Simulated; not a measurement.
# Ga(001) (Cmcm bulk, slab 11 Å thick): what a tunnelling microscope would see

The task: relax Ga(001) (Cmcm bulk, slab 11 Å thick) and compute the vacuum tail of its states by energy, as an STM tip samples it.

Program: an electronic-structure code. Level of theory: DFT PBE, scalar-relativistic, plane waves, PAW. These are calculated values, not measurements.

**1. Starting point**

It takes space group C2/m (No. 12, monoclinic). Conventional cell: a = 8.130 Å, b = 2.900 Å, c = 29.095 Å, α = 90.00°, β = 90.00°, γ = 90.00°. Ga (site symmetry m) has 5 Ga at 2.68 to 2.90 Å as nearest neighbours. Ga (site symmetry m) has 8 Ga at 2.68 to 2.90 Å as nearest neighbours.

Coordinates:

```
CELL_PARAMETERS angstrom
2.90000 0.00000 0.00000
-1.45000 4.06500 0.00000
0.00000 0.00000 29.09500
ATOMIC_POSITIONS crystal
Ga 0.13300 0.26600 0.30933
Ga 0.86700 0.73400 0.36381
Ga 0.13300 0.26600 0.41828
Ga 0.86700 0.73400 0.47276
Ga 0.13300 0.26600 0.52724
Ga 0.86700 0.73400 0.58172
Ga 0.13300 0.26600 0.63619
Ga 0.86700 0.73400 0.69067
```

Slab cut from the bulk at the bulk's listed lattice constants, lower half held.

**2. Relaxing the atoms**

Input file input.yaml:

```yaml
crystal:
  lattice:
    - [2.9, 0.0, 0.0]
    - [-1.45, 4.065, 0.0]
    - [0.0, 0.0, 29.095000015]
  atoms:
    - { symbol: Ga, position: [0.133, 0.266, 0.3093315001] }
    - { symbol: Ga, position: [0.867, 0.734, 0.3638082101] }
    - { symbol: Ga, position: [0.133, 0.266, 0.41828493] }
    - { symbol: Ga, position: [0.867, 0.734, 0.47276164] }
    - { symbol: Ga, position: [0.133, 0.266, 0.52723836] }
    - { symbol: Ga, position: [0.867, 0.734, 0.58171507] }
    - { symbol: Ga, position: [0.133, 0.266, 0.6361917899] }
    - { symbol: Ga, position: [0.867, 0.734, 0.6906684999] }
basis:
  ecutwfc: 420.0
  fft_grid_basis: typed
kpoints:
  mp_grid: { grid: [9, 6, 1] }
hamiltonian:
  xc: pbe
  pseudopotentials: { kind: paw }
scf:
  occupations: { method: gaussian, width: 0.1 }
output:
  forces: true
  eigenvalues: true
efield:
  axis: 3
  dipole_correction: true
  ramp_width: 0.04
relax:
  adjacent_minimum: "off"
  f_tol: 0.04
  max_steps: 40
  constraints: [{ sites: [0, 1, 2, 3] }]
```

Started as:

```sh
$ dft run input.yaml --threads 1 --pin off --max-ram 2211MiB --backend cpu --events-out ev --progress --plain --runs-dir out
```

Standard output, shortened:

```text
Warning: crystal.symmetry: narrowed to the stabiliser of the k-point mesh — unitary ops 2 → 1; excluded 1 operation that carries a point of the 9×6×1 mesh (shift [0, 0, 0]) off the mesh (the run samples exactly the mesh kpoints.mp_grid names, as under crystal.symmetry.detect: false, and [...]
Warning: RAYON_NUM_THREADS=1 ignored (pool sized by the plan → 1); use --threads N
[...]
Pseudopotentials: kind: paw
Pseudopotential: Ga, paw, valence charge 13, recommended cutoff 420 eV (normal), Ga.paw
Functional definition: PBE
[...]
Crystal: 8 atoms, lattice volume = 342.986 Å³
Basis set: ecut = 420 eV, 6673 PW (Γ), exchange–correlation on 40×60×400 points (8 copies of the dense FFT grid, shifted against one another)
Bands: 63, of which v1, the nominal top of the filled ones, is band 52 counted from 1 (51 counted from 0)
Symmetry: 1 space group operations
k-points: 28 of 54 (time reversal used)
[...]
SCF iter   1: F=—  HF=-30263.328386 eV  |F-HF|=—  |Δ(HF+E_count)|=         —  Δρ=1.15e-3  dr2=1.03e-2  ethr=1.77e-3  p=-0.000 e·Å  D=-1.64e-14 V/Å  ΔV_dip=0.00 eV  dr2_dipole=6.41e-7  V_vac-E_F(+/−)=4.02/4.02 eV  ⟨swp⟩=6.9  Hψ=6345  notcnv=0  defer=7
[...]
relax step   1: F+E_penalty+E_count = -30263.32340598 eV  Δ(F+E_penalty+E_count) = +0.000e0 eV  max|allowed force component| = 3.008e-1 eV/Å  Δτ_max = 0.0000 Å  (6 SCF iters, dr2 threshold 4.00e-5 eV, accepted)
[...]
relax step   2: F+E_penalty+E_count = -30263.36285232 eV  Δ(F+E_penalty+E_count) = -3.945e-2 eV  max|allowed force component| = 6.489e-2 eV/Å  Δτ_max = 0.1909 Å  (8 SCF iters, dr2 threshold 5.66e-6 eV, accepted)
[...]
SCF converged after 5 iterations
Free energy (F): -30263.364243 eV
[...]
E sigma→0 (E₀):  -30263.358250 eV
Entropy (-TS):   -0.011987 eV (-1.498 meV/atom)
Fermi energy:    2.094351 eV
Dipole field:    D = -0.001573 V/Å  (p = -0.002981 e·Å, saw-weighted, corrected)
Work function:   Φ+ = 3.9884 eV   Φ− = 3.9426 eV
Levels:          The Fermi level and band energies are counted from a zero that moves with the ramp; work functions are not
[...]
--- Forces (eV/Å), atoms counted from 1 ---
  atom   1  Ga     0.00913138     0.09215002     0.10908345
  atom   2  Ga    -0.01513942    -0.22836728    -0.06397855
  atom   3  Ga     0.01072304     0.24443845    -0.20891342
  atom   4  Ga    -0.01397867    -0.11747737     0.16772955
  atom   5  Ga     0.01028675     0.01288999     0.00828477
  atom   6  Ga    -0.00535586     0.00328217     0.00752610
  atom   7  Ga     0.00801634    -0.00908535    -0.00889167
  atom   8  Ga    -0.00370244     0.00215895    -0.01090136
[...]
--- Band table (eV; the first three rows and the last of 28) ---
[...]
--- Relaxed structure (3 steps of the walk, 3 accepted, 0 SCFs on fresh bases) ---
  F+E_penalty+E_count = -30263.36424325 eV   max|allowed force component| = 1.289e-2 eV/Å
  atoms:
    - { symbol: Ga, position: [0.133, 0.266, 0.3093315001] }
    - { symbol: Ga, position: [0.867, 0.734, 0.3638082101] }
    - { symbol: Ga, position: [0.133, 0.266, 0.41828493] }
    - { symbol: Ga, position: [0.867, 0.734, 0.47276164] }
    - { symbol: Ga, position: [0.14520816293327102, 0.2740075056233439, 0.530675211006697] }
    - { symbol: Ga, position: [0.8690327447089041, 0.7309160259308624, 0.5891324123339208] }
    - { symbol: Ga, position: [0.14556789661901814, 0.2777799398867742, 0.6424229762105166] }
    - { symbol: Ga, position: [0.870092398958858, 0.7349033947489501, 0.6952041299765929] }
```

It took 4.2 min on 1 thread of Arm Neoverse V1, shared host; peak memory 0.7 GiB.

Step by step:

| step | E - E(step 1) (eV/cell) | largest force component (eV/Å) |
| --- | --- | --- |
| 1 | 0.0000 | 0.3008 |
| 2 | -0.0394 | 0.0649 |
| 3 | -0.0408 | 0.0129 |

Step 1 is the start.

The cell repeats along c, and a dipole correction in the vacuum removes the field between the copies.

Atoms 1, 2, 3, 4 (counted from 1; the input counts from 0) are held at their places.

Read from this run: work function 3.99 eV (top face), 3.94 eV (bottom face).

**3. Densities by energy window**

The windows are in eV from the zero of bias; a denser mesh resolves them.

Input file input.yaml:

```yaml
crystal:
  lattice:
    - [2.9, 0.0, 0.0]
    - [-1.45, 4.065, 0.0]
    - [0.0, 0.0, 29.095000015]
  atoms:
    - { symbol: Ga, position: [0.133, 0.266, 0.3093315001] }
    - { symbol: Ga, position: [0.867, 0.734, 0.3638082101] }
    - { symbol: Ga, position: [0.133, 0.266, 0.41828493] }
    - { symbol: Ga, position: [0.867, 0.734, 0.47276164] }
    - { symbol: Ga, position: [0.1452081629, 0.2740075056, 0.530675211] }
    - { symbol: Ga, position: [0.8690327447, 0.7309160259, 0.5891324123] }
    - { symbol: Ga, position: [0.1455678966, 0.2777799399, 0.6424229762] }
    - { symbol: Ga, position: [0.870092399, 0.7349033947, 0.69520413] }
basis:
  ecutwfc: 420.0
  fft_grid_basis: typed
kpoints:
  mp_grid: { grid: [18, 12, 1] }
hamiltonian:
  xc: pbe
  pseudopotentials: { kind: paw }
scf:
  occupations: { method: gaussian, width: 0.1 }
output:
  forces: true
  eigenvalues: true
  band_densities:
    - { e_range: [-2.0, -1.0] }
    - { e_range: [-1.0, -0.5] }
    - { e_range: [-0.5, -0.25] }
    - { e_range: [-0.25, 0.0] }
    - { e_range: [0.0, 0.25] }
    - { e_range: [0.25, 0.5] }
    - { e_range: [0.5, 1.0] }
    - { e_range: [1.0, 1.5] }
  band_residual_tolerance: 1.0e-05
  write_potential: true
  elf: true
  write_density: true
  volumetric_format: npy
efield:
  axis: 3
  dipole_correction: true
  ramp_width: 0.04
checkpoint:
  read: start.run
  write: ck
  compress: false
  write_wavefunctions: false
  write_every: 100000
```

Started as:

```sh
$ dft run input.yaml --threads 1 --pin off --max-ram 2211MiB --backend cpu --events-out ev --progress --plain --runs-dir out
```

Standard output:

```text
Warning: RAYON_NUM_THREADS=1 ignored (pool sized by the plan → 1); use --threads N
Engine: dft, aarch64-unknown-linux-gnu
[... 3 set-up lines as earlier in the session ...]
  parameter kappa = 0.804
  parameter beta = 0.06672455060314922
  exchange = pbe_x(kappa = kappa, mu = beta*pi^2/3)
  correlation = pbe_c(beta = beta)
Crystal: 8 atoms, lattice volume = 342.986 Å³
Basis set: ecut = 420 eV, 6673 PW (Γ), exchange–correlation on 40×60×400 points (8 copies of the dense FFT grid, shifted against one another)
Bands: 63, of which v1, the nominal top of the filled ones, is band 52 counted from 1 (51 counted from 0)
[... 1 set-up line as earlier in the session ...]
Space group: P1 (ITA 1), of the structure as read, at distance tolerance 7.0e-5 Å
k-points: 110 of 216 (time reversal used)
Non-local potential: Ga, projectors of the file, l = 0: 2, l = 1: 2, l = 2: 3, l = 3: 1
PAW form: soft (Blöchl's): semilocal exchange-correlation on the pseudo side does not see the compensation charge
PAW one-centre angular grid: Ga, 590 points (default); XC on 64 Gauss nodes
Initial density: read from a saved state, or passed on in memory by an earlier SCF of this step, an earlier step, the calling program or the single point that the run made first
Initial wavefunctions: pseudopotential atomic-orbital guess
Functional: x = pbe(κ = 0.804, μ = 0.2195149727645171), c = pbe(β = 0.06672455060314922)
iter 1 solved again at ethr=4.21e-6 eV; its pass at ethr=3.10e-3 eV (dr2=4.38e-3 eV) is discarded
SCF iter   1: F=—  HF=-30263.333135 eV  |F-HF|=—  |Δ(HF+E_count)|=         —  Δρ=4.49e-4  dr2=4.91e-3  ethr=4.21e-6  p=-0.003 e·Å  D=-1.59e-3 V/Å  ΔV_dip=0.05 eV  dr2_dipole=1.38e-4  V_vac-E_F(+/−)=4.06/4.01 eV  ⟨swp⟩=2.5  Hψ=39217  notcnv=0
efield: sawtooth ramp at fractional position 0.9800 (handed on by an earlier solve), width 0.0400; the density the first Hamiltonian is built on has a dipole p = -0.003 e·Å; the dipole correction subtracts the counter field D = -1.59e-3 V/Å, which shifts the + side's vacuum level by +0.05 eV against the − side's; the planar-averaged density in the ramp window peaks in size at 6.4e-6 e/Å³
preconditioner: auto → LDOS  [metal: Δε(μ)=0.012 eV  Ē_g=15.284 eV  σ=0.100 eV  W_gap=0.07  n_scr=50 (ndim 8)  ℏωp=20.4 eV  f_vac=0.511  D(μ)=2.65/eV (n_scr^D=10)  β→1.0]
SCF iter   2: F=—  HF=-30263.332613 eV  |F-HF|=—  |Δ(HF+E_count)|=   5.22e-4  Δρ=2.62e-4  dr2=7.48e-4  ethr=4.21e-6  p=-0.003 e·Å  D=-1.36e-3 V/Å  ΔV_dip=0.04 eV  dr2_dipole=1.88e-5  V_vac-E_F(+/−)=4.03/3.99 eV  ⟨swp⟩=2.1  Hψ=8879  notcnv=0
SCF iter   3: F=—  HF=-30263.332504 eV  |F-HF|=—  |Δ(HF+E_count)|=   1.09e-4  Δρ=4.42e-5  dr2=1.71e-5  ethr=7.19e-7  p=-0.003 e·Å  D=-1.40e-3 V/Å  ΔV_dip=0.04 eV  dr2_dipole=9.43e-8  V_vac-E_F(+/−)=4.03/3.99 eV  ⟨swp⟩=2.1  Hψ=8741  notcnv=0
SCF iter   4: F=—  HF=-30263.332428 eV  |F-HF|=—  |Δ(HF+E_count)|=   7.57e-5  Δρ=1.30e-5  dr2=1.04e-6  ethr=1.65e-8  p=-0.003 e·Å  D=-1.40e-3 V/Å  ΔV_dip=0.04 eV  dr2_dipole=1.52e-12  V_vac-E_F(+/−)=4.03/3.99 eV  ⟨swp⟩=2.1  Hψ=8711  notcnv=0
SCF iter   5: F=-30263.332429 eV  HF=-30263.332429 eV  |F-HF|=1.70e-8  |Δ(HF+E_count)|=   6.84e-7  Δρ=4.80e-6  dr2=8.49e-8  ethr=9.62e-11  p=-0.003 e·Å  D=-1.39e-3 V/Å  ΔV_dip=0.04 eV  dr2_dipole=3.71e-10  V_vac-E_F(+/−)=4.03/3.99 eV  ⟨swp⟩=21.3  Hψ=70732  notcnv=0
SCF 1 converged in 5 iterations: F = -30263.332429 eV  dr2 = 8.49e-8
  Residual-converged pass: ⟨swp⟩=1.1  Hψ=7376  notcnv=0  max |occ|·‖R‖ = 7.1e-9 eV (tolerance 1.0e-8 eV)  dr2=8.49e-8  dr2_onsite=4.94e-8  max |Δocc| = 4.4e-11
NSCF: frozen V_eff on 11 k-points
efield: sawtooth ramp at fractional position 0.9800 (kept from the solve that this one continues, or follows in the run), width 0.0400; the density the first Hamiltonian is built on has a dipole p = -0.003 e·Å; the dipole correction subtracts the counter field D = -1.39e-3 V/Å, which shifts the + side's vacuum level by +0.04 eV against the − side's; the planar-averaged density in the ramp window peaks in size at 6.4e-6 e/Å³
WARN: The input density's exchange-correlation potential varies sharply where the density is thin. Do not read a vacuum level from v_tot or v_xc, or from such a field of the output density. On a cell that repeats whose density bears no net charge and no dipole along the vacuum's axis use v_es (v_loc + v_h of the components); under efield.dipole_correction with no amplitude use v_es + v_field, which holds any external_charges[].barrier, or the levels of the report's work_function block, which leave it out; under a non-zero efield.amplitude the vacuum is tilted and has no level; on a cell that repeats and bears such a dipole with no correction it is tilted too, and efield.dipole_correction with no amplitude gives each side of its ramp a level where efield: is served; in a cell that repeats whose density bears a net charge (total_charge, or a fill off its count) it is curved and has none; of a slab under crystal.periodic whose density bears no net charge use v_es, which has a level on each side, short of where the two are joined; of another it falls or rises all the way out and has none; of a slab beside external_charges read slab_vacuum_level instead, which it has where they leave it neutral. The grid or the basis barely resolves most such structure, and the values can differ between equally converged runs; as a rule a tighter scf.convergence.dr2_threshold does not remove it. Where the density itself ripples (under the LDA too) a higher basis.ecutwfc lessens it. The files hold the spikes' plane waves up to the density's cutoff. Files: v_tot and the like, and their columns of v_z.tsv (output.write_potential); v_xc and the like, and their columns of v_comp_z.tsv (output.write_potential_components); where files of the output density stand in their place, no point of their own thin density is over the threshold below, and this is of outcome.potential() and, of a run that writes arrays (npy), the arrays of these names. Measured: with its Gaussian average of σ = 0.25 Å subtracted twice, the exchange-correlation potential is over 0.1 eV at 60 of the grid points where the equally averaged density (valence and model cores) is under 1e-3 e/Å³, and 0.146 eV at the most among them, at an averaged density of 1.0e-7 e/Å³. See output.write_potential in the manual, Limitations
SCF converged after 5 iterations
Free energy (F): -30263.332429 eV
Harris-Foulkes:  -30263.332429 eV  (|F-HF|=1.70e-8)
Internal energy: -30263.319195 eV  (E = F + TS)
E sigma→0 (E₀):  -30263.325812 eV
Entropy (-TS):   -0.013235 eV (-1.654 meV/atom)
Fermi energy:    2.035995 eV
Dipole field:    D = -0.001365 V/Å  (p = -0.002588 e·Å, saw-weighted, corrected)
Work function:   Φ+ = 4.0329 eV   Φ− = 3.9932 eV
Levels:          The Fermi level and band energies are counted from a zero that moves with the ramp; work functions are not
--- Per-component energies (eV) ---
  E_band       = -1080.726197
  E_kinetic    = 915.330736
  E_local      = -139805.175087  (includes V_loc(G=0)·N_el)
  E_nonlocal   = 3377.173528
  E_hartree    = 69069.960066
  E_xc         = -552.952453
  E_vxc        = -462.241008  (∫ρ·V_xc dr)
  E_paw        = -15884.576093  (= ΣΔE_a)
  E_vpaw       = -3245.787397  (= ΣTr[D̂ρ^β])
  E_aug_tail   = -0.000948  (compensation charges beyond the density's cutoff)
  E_efield     = 0.000002  (sawtooth field / dipole correction)
  E_vefield    = 0.011169  (∫n·V_field dr)
  E_ewald      = 52616.921056
  E_smearing   = -0.013235  (= −TS)
  E_closure    = 0.000000  (closes the sum)
  Σ components = -30263.332429   (vs F -30263.332429, Δ=0.00e0)
--- Forces (eV/Å), atoms counted from 1 ---
  atom   1  Ga     0.00238562     0.09102961     0.07842075
  atom   2  Ga    -0.00193991    -0.20648136    -0.04887851
  atom   3  Ga     0.00264457     0.20340072    -0.14484088
  atom   4  Ga     0.00013714    -0.11562151     0.09040319
  atom   5  Ga    -0.00265329     0.01841018     0.08222028
  atom   6  Ga     0.00170099     0.03707316    -0.06537216
  atom   7  Ga    -0.00400137    -0.04057785    -0.00606257
  atom   8  Ga     0.00172572     0.01276213     0.01411304
  max |Σ_I F_I| component: 4.92e-6 eV/Å
--- Band table (eV; the first three rows and the last of 110) ---
  k-point 0: bands = ["-13.0706", "-13.0589", "-13.0449", "-13.0433", "-13.0293", "-12.9939", "-12.9865", "-12.9851", "-12.9656", "-12.9449", "-12.9044", "-12.8988", "-12.8789", "-12.8756", "-12.8620", "-12.8579", "-12.8533", "-12.8516", "-12.8158", "-12.8075", "-12.8024", "-12.7958", "-12.7721", "-12.7621", "-12.7567", "-12.7277", "-12.7210", "-12.7107", "-12.7056", "-12.7042", "-12.6985", "-12.6752", "-12.6732", "-12.6689", "-12.6443", "-12.6391", "-12.6304", "-12.6215", "-12.6125", "-12.5854", "-8.7987", "-8.3474", "-7.2361", "-5.8929", "-4.2724", "-2.4845", "-0.7005", "0.2307", "0.3593", "0.7430", "1.9365", "2.2203", "2.6053", "3.0869", "3.3938", "3.7009", "4.3268", "5.2143", "5.7005", "5.8820", "6.3586", "6.7342", "7.1367"]
  k-point 1: bands = ["-13.0668", "-13.0578", "-13.0437", "-13.0399", "-13.0263", "-12.9946", "-12.9898", "-12.9831", "-12.9726", "-12.9303", "-12.9015", "-12.8969", "-12.8773", "-12.8740", "-12.8610", "-12.8584", "-12.8530", "-12.8502", "-12.8274", "-12.8037", "-12.7974", "-12.7950", "-12.7727", "-12.7687", "-12.7519", "-12.7261", "-12.7250", "-12.7128", "-12.7081", "-12.7030", "-12.6977", "-12.6768", "-12.6741", "-12.6698", "-12.6456", "-12.6401", "-12.6301", "-12.6216", "-12.6185", "-12.5931", "-8.7357", "-8.2837", "-7.1722", "-5.8305", "-4.2170", "-2.4643", "-1.0630", "-1.0202", "0.3678", "1.0394", "1.4445", "2.3268", "2.8900", "3.1381", "3.7748", "3.9812", "4.3256", "5.4616", "5.8342", "5.9855", "6.3004", "6.9612", "7.1387"]
  k-point 2: bands = ["-13.0615", "-13.0537", "-13.0460", "-13.0279", "-13.0155", "-12.9961", "-12.9900", "-12.9811", "-12.9681", "-12.9089", "-12.9014", "-12.8872", "-12.8733", "-12.8693", "-12.8663", "-12.8579", "-12.8476", "-12.8460", "-12.8393", "-12.8068", "-12.7920", "-12.7906", "-12.7752", "-12.7739", "-12.7484", "-12.7340", "-12.7258", "-12.7184", "-12.7091", "-12.7034", "-12.6983", "-12.6818", "-12.6775", "-12.6710", "-12.6492", "-12.6430", "-12.6357", "-12.6294", "-12.6208", "-12.6150", "-8.5467", "-8.0930", "-6.9813", "-5.6448", "-4.0568", "-2.4587", "-2.3182", "-1.9990", "-0.0760", "0.2314", "1.1939", "1.9169", "2.9353", "3.8013", "4.1086", "4.6206", "4.9250", "5.8118", "6.1491", "6.2011", "6.9379", "7.0426", "7.3545"]
  k-point 109: bands = ["-13.0480", "-13.0443", "-13.0174", "-13.0167", "-12.9864", "-12.9826", "-12.9633", "-12.9566", "-12.9508", "-12.9456", "-12.9115", "-12.9049", "-12.9013", "-12.8877", "-12.8793", "-12.8631", "-12.8256", "-12.8087", "-12.7995", "-12.7917", "-12.7870", "-12.7729", "-12.7645", "-12.7615", "-12.7561", "-12.7452", "-12.7364", "-12.7275", "-12.7191", "-12.7005", "-12.6927", "-12.6445", "-12.6380", "-12.6288", "-12.6264", "-12.6202", "-12.6070", "-12.6039", "-12.5728", "-12.5708", "-4.2594", "-3.8288", "-3.0032", "-2.8041", "-2.5040", "-1.5711", "-1.3436", "-0.2605", "0.1729", "0.6529", "1.0875", "1.2277", "1.6244", "1.8994", "1.9282", "2.1310", "3.6666", "3.7414", "4.1102", "4.2734", "5.2173", "5.5358", "6.3695"]
--- Band densities, each state counted as filled ---
  window                                       electrons  max residual (eV)  cut levels
  e_range: [-2, -1]                             3.527778             3.5e-9           0
  e_range: [-1, -0.5]                           1.722222             3.5e-9           0
  e_range: [-0.5, -0.25]                        0.629630             3.4e-9           0
  e_range: [-0.25, 0]                           0.787037             3.7e-9           0
  e_range: [0, 0.25]                            0.805556             4.9e-6           0
  e_range: [0.25, 0.5]                          0.731481             3.3e-6           0
  e_range: [0.5, 1]                             1.944444             3.5e-6           0
  e_range: [1, 1.5]                             1.944444             3.5e-6           0
```

Wall time 8.6 min (1 thread of Arm Neoverse V1, shared host); peak memory 1.5 GiB.

This gives work function 4.03 eV (top face), 3.99 eV (bottom face).

band_densities.tsv:

```
# window	n_electrons	max_residual_ev	n_cut_levels
# fermi_ev = 2.035995
# range_zeros_ev = 2.035995
# range_zeros_ev: from where a range's energies are measured, in spin up and in spin down where the run solves two channels
e_range_-2_-1	3.527778	3.491e-9	0
e_range_-1_-0.5	1.722222	3.530e-9	0
e_range_-0.5_-0.25	0.629630	3.417e-9	0
e_range_-0.25_0	0.787037	3.681e-9	0
e_range_0_0.25	0.805556	4.868e-6	0
e_range_0.25_0.5	0.731481	3.280e-6	0
e_range_0.5_1	1.944444	3.533e-6	0
e_range_1_1.5	1.944444	3.511e-6	0
```

[end of part 1 of 2]
